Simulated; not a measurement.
**Molecular dynamics of Na₅SrNbAs₄**

Input:

```yaml
accuracy: low
crystal:
  lattice:
    - [4.799416, -8.330893, 0.0]
    - [4.799416, 8.330893, 0.0]
    - [-0.004641, 0.0, 7.559242]
  atoms:
    - { symbol: Na, position: [0.468672, 0.527001, 0.615723] }
    - { symbol: Na, position: [0.058675, 0.527941, 0.615654] }
    - { symbol: Na, position: [0.527001, 0.468672, 0.115723] }
    - { symbol: Na, position: [0.527941, 0.058675, 0.115654] }
    - { symbol: Na, position: [0.861565, 0.145658, 0.783539] }
    - { symbol: Na, position: [0.286437, 0.148453, 0.787779] }
    - { symbol: Na, position: [0.855076, 0.712657, 0.779996] }
    - { symbol: Na, position: [0.145658, 0.861565, 0.283539] }
    - { symbol: Na, position: [0.712657, 0.855076, 0.279996] }
    - { symbol: Na, position: [0.148453, 0.286437, 0.287779] }
    - { symbol: Sr, position: [0.468737, 0.940187, 0.610667] }
    - { symbol: Sr, position: [0.940187, 0.468737, 0.110667] }
    - { symbol: Nb, position: [0.667274, 0.337315, 0.500469] }
    - { symbol: Nb, position: [0.337315, 0.667274, 0.000469] }
    - { symbol: As, position: [0.666407, 0.330482, 0.831105] }
    - { symbol: As, position: [0.330482, 0.666407, 0.331105] }
    - { symbol: As, position: [0.189839, 0.807749, 0.896153] }
    - { symbol: As, position: [0.619537, 0.810504, 0.89354] }
    - { symbol: As, position: [0.188491, 0.381344, 0.899375] }
    - { symbol: As, position: [0.807749, 0.189839, 0.396153] }
    - { symbol: As, position: [0.381344, 0.188491, 0.399375] }
    - { symbol: As, position: [0.810504, 0.619537, 0.39354] }
basis:
  ecutwfc: 420.0
kpoints:
  mp_grid: { grid: [1, 1, 1] }
hamiltonian:
  xc: lda
scf:
  occupations: { method: fermi_dirac, width: 0.05 }
  lower_state_search: "off"
md:
  timestep: 3.0
  n_steps: 400
  ensemble: nve
  temperature: 1400.0
  initial_velocities: maxwell_boltzmann
  seed: 698540
```

Run as:

```bash
$ dft run input.yaml --threads 2 --pin off --max-ram 5120MiB --backend cpu --events-out ev --progress --plain --runs-dir out
```

It starts from an unrelaxed structure (largest force component 0.59 eV/Å).

Output, in part (step lines):

```
md step     0: t =     0.00 fs  T =  1400.0 K  F+E_penalty+E_count = -68641.94954184 eV  E_kin = 3.800244 eV  conserved = -68638.14929787 eV  (12 SCF iters)
md step     1: t =     3.00 fs  T =  1381.5 K  F+E_penalty+E_count = -68641.89907842 eV  E_kin = 3.749919 eV  conserved = -68638.14915898 eV  (10 SCF iters)
md step     2: t =     6.00 fs  T =  1344.3 K  F+E_penalty+E_count = -68641.79790552 eV  E_kin = 3.649022 eV  conserved = -68638.14888389 eV  (10 SCF iters)
md step     3: t =     9.00 fs  T =  1290.2 K  F+E_penalty+E_count = -68641.65078492 eV  E_kin = 3.502330 eV  conserved = -68638.14845497 eV  (9 SCF iters)
md step     4: t =    12.00 fs  T =  1222.0 K  F+E_penalty+E_count = -68641.46500077 eV  E_kin = 3.317141 eV  conserved = -68638.14785965 eV  (9 SCF iters)
md step     5: t =    15.00 fs  T =  1143.3 K  F+E_penalty+E_count = -68641.25045623 eV  E_kin = 3.103345 eV  conserved = -68638.14711155 eV  (5 SCF iters)
md step     6: t =    18.00 fs  T =  1058.5 K  F+E_penalty+E_count = -68641.01942790 eV  E_kin = 2.873170 eV  conserved = -68638.14625838 eV  (4 SCF iters)
md step     7: t =    21.00 fs  T =   972.7 K  F+E_penalty+E_count = -68640.78574857 eV  E_kin = 2.640359 eV  conserved = -68638.14538942 eV  (5 SCF iters)
[... lines left out ...]
md step   400: t =  1200.00 fs  T =   629.6 K  F+E_penalty+E_count = -68639.85450028 eV  E_kin = 1.709122 eV  conserved = -68638.14537874 eV  (9 SCF iters)
```

The steps, from the saved trajectory:

| time (fs) | T (K) | potential energy less start (eV) | conserved less start (meV/atom) |
| --- | --- | --- | --- |
| 0 | 1400 | 0.000 | 0.00 |
| 39 | 649 | 2.044 | 0.21 |
| 78 | 406 | 2.703 | 0.18 |
| 117 | 720 | 1.846 | 0.05 |
| 156 | 841 | 1.519 | 0.09 |
| 195 | 738 | 1.800 | 0.19 |
| 234 | 740 | 1.793 | 0.12 |
| 273 | 669 | 1.988 | 0.12 |
| 312 | 695 | 1.918 | 0.14 |
| 351 | 703 | 1.897 | 0.19 |
| 390 | 729 | 1.827 | 0.24 |
| 429 | 819 | 1.580 | 0.13 |
| 468 | 656 | 2.023 | 0.17 |
| 507 | 720 | 1.850 | 0.15 |
| 546 | 705 | 1.891 | 0.14 |
| 585 | 774 | 1.703 | 0.11 |
| 624 | 725 | 1.836 | 0.18 |
| 663 | 836 | 1.533 | 0.13 |
| 702 | 616 | 2.133 | 0.19 |
| 741 | 599 | 2.178 | 0.18 |
| 780 | 809 | 1.608 | 0.14 |
| 819 | 818 | 1.584 | 0.20 |
| 858 | 839 | 1.527 | 0.14 |
| 897 | 568 | 2.263 | 0.18 |
| 936 | 623 | 2.112 | 0.18 |
| 975 | 796 | 1.643 | 0.13 |
| 1014 | 840 | 1.523 | 0.14 |
| 1053 | 777 | 1.695 | 0.18 |
| 1092 | 653 | 2.030 | 0.13 |
| 1131 | 741 | 1.791 | 0.16 |
| 1170 | 827 | 1.559 | 0.16 |

The run went to its last step. The conserved energy stayed within 0.27 meV per atom of its start (net change 0.18 meV per atom), so the integration is sound. Over the second half the temperature averaged 0.53 of the 1400 K drawn at the start: a run that starts near a minimum puts about half its kinetic energy into the potential. A run of 1.2 ps of so small a system gives no equilibrium averages. Limits of this set-up: coarse k mesh, low accuracy level.

Mean squared displacements from the first frame to the last, about the centre of mass: Na 0.22 Å², Sr 0.08 Å², Nb 0.01 Å², As 0.09 Å².

Last frame:

```xyz
22
Lattice="4.7994 -8.3309 0.0000 4.7994 8.3309 0.0000 -0.0046 0.0000 7.5592" Properties=species:S:1:pos:R:3
Na 4.885 0.331 4.428
Na 3.053 3.634 4.724
Na 4.533 -0.419 1.002
Na 2.716 -3.996 0.625
Na 4.835 -6.278 5.909
Na 2.198 -1.125 6.182
Na 7.107 -1.036 5.930
Na 4.737 6.367 2.091
Na 7.250 1.210 1.922
Na 2.562 1.394 3.097
Sr 6.817 3.694 4.680
Sr 6.937 -4.108 0.659
Nb 4.735 -2.748 3.870
Nb 4.798 2.799 0.052
As 4.529 -2.515 6.428
As 4.890 2.957 2.504
As 5.086 5.118 6.879
As 6.665 1.502 6.702
As 2.820 1.622 6.582
As 4.709 -5.304 2.938
As 2.824 -1.228 3.086
As 6.710 -1.757 2.750
```

The run took 15 min on 2 threads of Arm Neoverse V1, with other jobs on the host, peak memory 0.74 GiB.
